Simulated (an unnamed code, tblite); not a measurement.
# The cluster B2N3−: rung by rung, part 2 of 2

Aim: run the singlet of the cluster B2N3− at one geometry on many levels, and compare frontier levels, spin and run time.

unnamed code, Gaussian basis; as each input shows.

## 11. PBE-D4/def2-SVPD

Input file in.yaml:

```yaml
crystal:
  periodic: [false, false, false]
  atoms:
    - {symbol: B, position_ang: [-0.664379, 1.110601, -0.333706]}
    - {symbol: B, position_ang: [0.664029, -1.111256, 0.332226]}
    - {symbol: N, position_ang: [-1.315535, 2.208063, -0.655225]}
    - {symbol: N, position_ang: [1.319530, -2.201902, 0.667783]}
    - {symbol: N, position_ang: [-0.003655, -0.005507, -0.011087]}
basis:
  gaussian: {orbitals: def2-SVPD, initial_orbitals: start.molden}
total_charge: -1
hamiltonian: {xc: pbe, dispersion: d4}
scf: {omitted_lower_state_checks: [starts]}
output: {orbitals: {seedname: orbitals}}
```

The run is started by

```sh
> dft run in.yaml --threads 4 --pin off --events-out ev --progress --plain --max-ram 3916MiB
```

Standard output:

```text
Functional definition: PBE
  name "PBE"
  cite "Perdew, Burke & Ernzerhof, Phys. Rev. Lett. 77, 3865 (1996) doi:10.1103/PhysRevLett.77.3865"
  parent pbe
  parameter kappa = 0.804
  parameter beta = 0.06672455060314922
  exchange = pbe_x(kappa = kappa, mu = beta*pi^2/3)
  correlation = pbe_c(beta = beta)
these checks for a lower state are left out or cut short: starts
843 factors; their error is unknown
mean field evaluation 1: about -5810.5561 eV, gradient 6.7e0 eV
mean field evaluation 2: about -5810.7000 eV, gradient 1.3e-1 eV
mean field evaluation 4: about -5810.6706 eV, gradient 2.4e-4 eV
mean field evaluation 8: about -5810.6706 eV, gradient 1.7e-5 eV
mean field evaluation 16: about -5810.6706 eV, gradient 3.7e-6 eV
mean field -5810.67061271 eV, -213.5382064032 hartree, gradient 3.7e-6 eV, S^2 0.000000; 0 other end points of the search recorded, 0 dependent functions left out
reference -5810.67066668 eV, -213.5382083864 hartree; 16, 16 occupied and 84, 84 virtual orbitals, 843 factors
Total energy: -5810.78486644 eV, -213.5424051504 hartree
Checks for a lower state left out: starts
```

Wall time 1.1 s (4 threads of Arm Neoverse V2, shared host).

From the report: HOMO -0.65 eV, LUMO -1.11 eV. Doubts: an empty level lies below a filled one.

## 12. PBE0-D4/def2-SVPD

in.yaml, as its differences from that of step 11:

```diff
@@ -11,3 +11,3 @@
 total_charge: -1
-hamiltonian: {xc: pbe, dispersion: d4}
+hamiltonian: {xc: pbe0, dispersion: d4}
 scf: {omitted_lower_state_checks: [starts]}
```

The command is unchanged.

Standard output:

```text
Functional definition: PBE0
  name "PBE0"
  cite "Adamo & Barone, J. Chem. Phys. 110, 6158 (1999) doi:10.1063/1.478522"
  cite "Perdew, Burke & Ernzerhof, Phys. Rev. Lett. 77, 3865 (1996) doi:10.1103/PhysRevLett.77.3865"
  parent pbe
  parameter a = 0.25
  parameter kappa = 0.804
  parameter beta = 0.06672455060314922
  exchange = (1 - a)*pbe_x(kappa = kappa, mu = beta*pi^2/3) + a*exact_x
  correlation = pbe_c(beta = beta)
these checks for a lower state are left out or cut short: starts
843 factors; their error is unknown
mean field evaluation 1: about -5809.7853 eV, gradient 5.9e0 eV
mean field evaluation 2: about -5809.8677 eV, gradient 5.9e-2 eV
mean field evaluation 4: about -5809.8723 eV, gradient 6.0e-5 eV
mean field evaluation 8: about -5809.8723 eV, gradient 7.0e-5 eV
mean field -5809.87225641 eV, -213.5088673501 hartree, gradient 8.6e-6 eV, S^2 0.000000; 0 other end points of the search recorded, 0 dependent functions left out
reference -5809.87229626 eV, -213.5088688145 hartree; 16, 16 occupied and 84, 84 virtual orbitals, 843 factors
Total energy: -5809.96823338 eV, -213.5123944390 hartree
Checks for a lower state left out: starts
```

It took 1.1 s on 4 threads of Arm Neoverse V2, shared host.

From the report: HOMO -2.02 eV, LUMO -0.55 eV.

## 13. HF/6-31G

in.yaml, as its differences from that of step 12:

```diff
@@ -9,5 +9,5 @@
 basis:
-  gaussian: {orbitals: def2-SVPD, initial_orbitals: start.molden}
+  gaussian: {orbitals: 6-31G}
 total_charge: -1
-hamiltonian: {xc: pbe0, dispersion: d4}
+hamiltonian: {xc: hf}
 scf: {omitted_lower_state_checks: [starts]}
```

The command is unchanged.

Standard output:

```text
Functional definition: HF
  name "HF"
  cite "Fock, Z. Phys. 61, 126 (1930) doi:10.1007/BF01340294"
  parent pbe
  exchange = exact_x
  correlation = 0
these checks for a lower state are left out or cut short: starts
648 factors; integrals over basis functions are off by at most 9.2e-5 eV
mean field evaluation 1: about -5778.2484 eV, gradient 3.7e1 eV
mean field evaluation 2: about -5778.2570 eV, gradient 3.7e1 eV
mean field evaluation 4: about -5783.1173 eV, gradient 5.4e0 eV
mean field evaluation 8: about -5783.3615 eV, gradient 2.7e-1 eV
mean field evaluation 16: about -5783.3624 eV, gradient 1.8e-3 eV
mean field evaluation 32: about -5783.3174 eV, gradient 2.0e0 eV
mean field -5783.36292228 eV, -212.5346672897 hartree, gradient 5.1e-6 eV, S^2 0.000000; 0 other end points of the search recorded, 0 dependent functions left out
reference -5783.36292228 eV, -212.5346672897 hartree; 16, 16 occupied and 29, 29 virtual orbitals, 648 factors
Total energy: -5783.36292228 eV, -212.5346672897 hartree
Checks for a lower state left out: starts
```

Run time: 0.35 s. Hardware: 4 threads of Arm Neoverse V2, shared host.

HOMO -3.12 eV, LUMO 3.28 eV.

## 14. B3LYP-D4/6-31G

in.yaml, as its differences from that of step 13:

```diff
@@ -11,3 +11,3 @@
 total_charge: -1
-hamiltonian: {xc: hf}
+hamiltonian: {xc: {name: B3LYP}, dispersion: d4}
 scf: {omitted_lower_state_checks: [starts]}
```

Launched as before.

Standard output, shortened:

```text
Functional definition: B3LYP
  name "B3LYP"
  cite "Stephens, Devlin, Chabalowski & Frisch, J. Phys. Chem. 98, 11623 (1994) doi:10.1021/j100096a001"
  cite "Becke, Phys. Rev. A 38, 3098 (1988) doi:10.1103/PhysRevA.38.3098"
  cite "Lee, Yang & Parr, Phys. Rev. B 37, 785 (1988) doi:10.1103/PhysRevB.37.785"
  cite "Vosko, Wilk & Nusair, Can. J. Phys. 58, 1200 (1980) doi:10.1139/p80-159"
[...]
648 factors; integrals over basis functions are off by at most 9.2e-5 eV
[...]
mean field -5819.63837404 eV, -213.8677655533 hartree, gradient 7.6e-7 eV, S^2 0.000000; 0 other end points of the search recorded, 0 dependent functions left out
reference -5819.63857727 eV, -213.8677730219 hartree; 16, 16 occupied and 29, 29 virtual orbitals, 648 factors
Total energy: -5819.82332760 eV, -213.8745624714 hartree
Checks for a lower state left out: starts
```

Wall time 1.8 s (4 threads of Arm Neoverse V2, shared host).

Report: HOMO -0.97 eV, LUMO 0.14 eV.

## 15. CCSD(T)/def2-TZVPPD

in.yaml, as its differences from that of step 14:

```diff
@@ -9,5 +9,5 @@
 basis:
-  gaussian: {orbitals: 6-31G}
+  gaussian: {orbitals: "def2-TZVPPD.json", initial_orbitals: start.molden}
 total_charge: -1
-hamiltonian: {xc: {name: B3LYP}, dispersion: d4}
+correlation: {method: ccsd_t}
 scf: {omitted_lower_state_checks: [starts]}
```

Launched as before.

Standard output, shortened:

```text
Functional definition: HF
  name "HF"
  cite "Fock, Z. Phys. 61, 126 (1930) doi:10.1007/BF01340294"
  parent pbe
[...]
1179 factors; integrals over basis functions are off by at most 8.2e-4 eV
[...]
mean field -5787.68440074 eV, -212.6934786936 hartree, gradient 2.1e-6 eV, S^2 0.000000; 1 other end points of the search recorded, 0 dependent functions left out; unrestricted orbitals would lower it
[...]
determinant -5787.68440074 eV, -212.6934786936 hartree, with singles and doubles -5809.61822724 eV, -213.4995319505 hartree
determinant -5787.68390424 eV, -212.6934604479 hartree, with singles and doubles -5809.61786512 eV, -213.4995186426 hartree
determinant -5787.68440074 eV, -212.6934786936 hartree, with singles and doubles -5809.61107687 eV, -213.4992691793 hartree
determinant -5787.68390424 eV, -212.6934604479 hartree, with singles and doubles -5809.61072390 eV, -213.4992562079 hartree
[...]
unrestricted determinant -5791.05906813 eV, -212.8174954330 hartree, S^2 1.0251
5 core orbitals not correlated: weight in the atoms' cores, before any rotation towards them, 1.000 or more for the frozen orbitals, at most 0.000 for the correlated occupied ones
reference -5787.68440074 eV, -212.6934786936 hartree; 11, 11 occupied and 169, 169 virtual orbitals, 1179 factors
second order -22.21959354 eV of doubles, -0.00000000 eV of singles
cycle   1  -20.72694784 eV  change   -8.9e-1 eV  update   1.5e-1
[...]
cycle  14  -21.92666730 eV  change    4.1e-7 eV  update   7.6e-6
perturbative correction -1.89230510 eV, -0.0695409296 hartree
WARN: these amplitudes may be one of several solutions (largest doubles amplitude 0.30, level shift 3.72 eV)
Total energy: -5811.50337313 eV, -213.5688097842 hartree
Checks for a lower state left out: starts
```

It took 2.3 min on 4 threads of Arm Neoverse V2, shared host; peak memory 3 GiB.

Hartree-Fock HOMO -3.45 eV, LUMO 2.51 eV; T1 0.039. Doubts: state flagged by the program, large T1 diagnostic, restricted state is unstable towards broken spin symmetry.

## 16. MP2/def2-TZVPD

in.yaml, as its differences from that of step 15:

```diff
@@ -9,5 +9,5 @@
 basis:
-  gaussian: {orbitals: "def2-TZVPPD.json", initial_orbitals: start.molden}
+  gaussian: {orbitals: def2-TZVPD, initial_orbitals: start.molden}
 total_charge: -1
-correlation: {method: ccsd_t}
+correlation: {method: mp2}
 scf: {omitted_lower_state_checks: [starts]}
```

Launched as before.

Standard output, shortened:

```text
Functional definition: HF
  name "HF"
  cite "Fock, Z. Phys. 61, 126 (1930) doi:10.1007/BF01340294"
  parent pbe
[...]
1179 factors; integrals over basis functions are off by at most 8.2e-4 eV
[...]
mean field -5787.68440074 eV, -212.6934786936 hartree, gradient 2.1e-6 eV, S^2 0.000000; 0 other end points of the search recorded, 0 dependent functions left out; unrestricted orbitals would lower it
[...]
unrestricted determinant -5791.05906236 eV, -212.8174952209 hartree, S^2 1.0251
5 core orbitals not correlated: weight in the atoms' cores, before any rotation towards them, 1.000 or more for the frozen orbitals, at most 0.000 for the correlated occupied ones
reference -5787.68440074 eV, -212.6934786936 hartree; 11, 11 occupied and 169, 169 virtual orbitals, 1179 factors
second order -22.21959354 eV of doubles, -0.00000000 eV of singles
Total energy: -5809.90399428 eV, -213.5100336954 hartree
Checks for a lower state left out: starts
```

It took 6 s on 4 threads of Arm Neoverse V2, shared host.

From the report: Hartree-Fock HOMO -3.45 eV, LUMO 2.51 eV. Doubts: restricted state is unstable towards broken spin symmetry.

## 17. Levels side by side

| level | functions | HOMO (eV) | LUMO (eV) | gap (eV) | time |
| --- | --- | --- | --- | --- | --- |
| HF/6-31G | 45 | -3.12 | 3.28 | 6.40 | 0.35 s |
| PBE-D4/def2-SVPD | 100 | -0.65 | -1.11 | -0.46 | 1.1 s |
| PBE-D4/def2-TZVPD | 185 | -0.68 | -1.11 | -0.44 | 2.2 s |
| r2SCAN-D4/def2-TZVPD | 185 | -0.93 | -1.14 | -0.20 | 7 s |
| B3LYP-D4/6-31G | 45 | -0.97 | 0.14 | 1.12 | 1.8 s |
| B3LYP-D4/def2-TZVPD | 185 | -1.81 | -0.65 | 1.15 | 3 s |
| PBE0-D4/def2-SVPD | 100 | -2.02 | -0.55 | 1.47 | 1.1 s |
| PBE0-D4/def2-TZVPD | 185 | -2.03 | -0.54 | 1.49 | 9 s |
| HSE06-D4/def2-TZVPD | 185 | -1.63 | -0.88 | 0.75 | 2.9 s |
| CAM-B3LYP-D4/def2-TZVPD | 185 | -3.45 | 0.25 | 3.70 | 3 s |
| ωB97X-V/def2-TZVPD | 185 | -4.34 | 1.05 | 5.40 | 8.5 s |

Energy pieces by basis (eV):

| basis | HF | MP2 correlation | CCSD correlation | (T) | total |
| --- | --- | --- | --- | --- | --- |
| def2-TZVPPD | -5787.6844 | -22.2196 | -21.9267 | -1.8923 | -5811.5034 |
| def2-TZVPD | -5787.6844 | -22.2196 |  |  | -5809.9040 (MP2) |

## 18. What came out

What follows sums up all 2 parts.

```
                                                  quantity                                  value
gap in def2-TZVPD, named functionals, smallest and largest  0.75 eV (HSE06-D4), 5.40 eV (ωB97X-V)
                   correlation energy, CCSD(T)/def2-TZVPPD                              -23.82 eV
                        correlation energy, MP2/def2-TZVPD                              -22.22 eV
           PBE0 total energy, smallest basis above largest        6.15 eV (def2-SVPD, def2-TZVPD)
```

**Reading.** Over the named functionals in def2-TZVPD the gap runs from 0.75 eV (HSE06-D4) to 5.40 eV (ωB97X-V). PBE-D4, r2SCAN-D4 leave an empty level below a filled one, so this occupation isn't an aufbau state there; left out of the range. Notes on CCSD(T)/def2-TZVPPD: large T1 diagnostic, state flagged by the program.

The slowest run with a step of its own, CCSD(T)/def2-TZVPPD, took 2.3 min; the quickest functional in def2-TZVPD took 2.2 s (shared host).
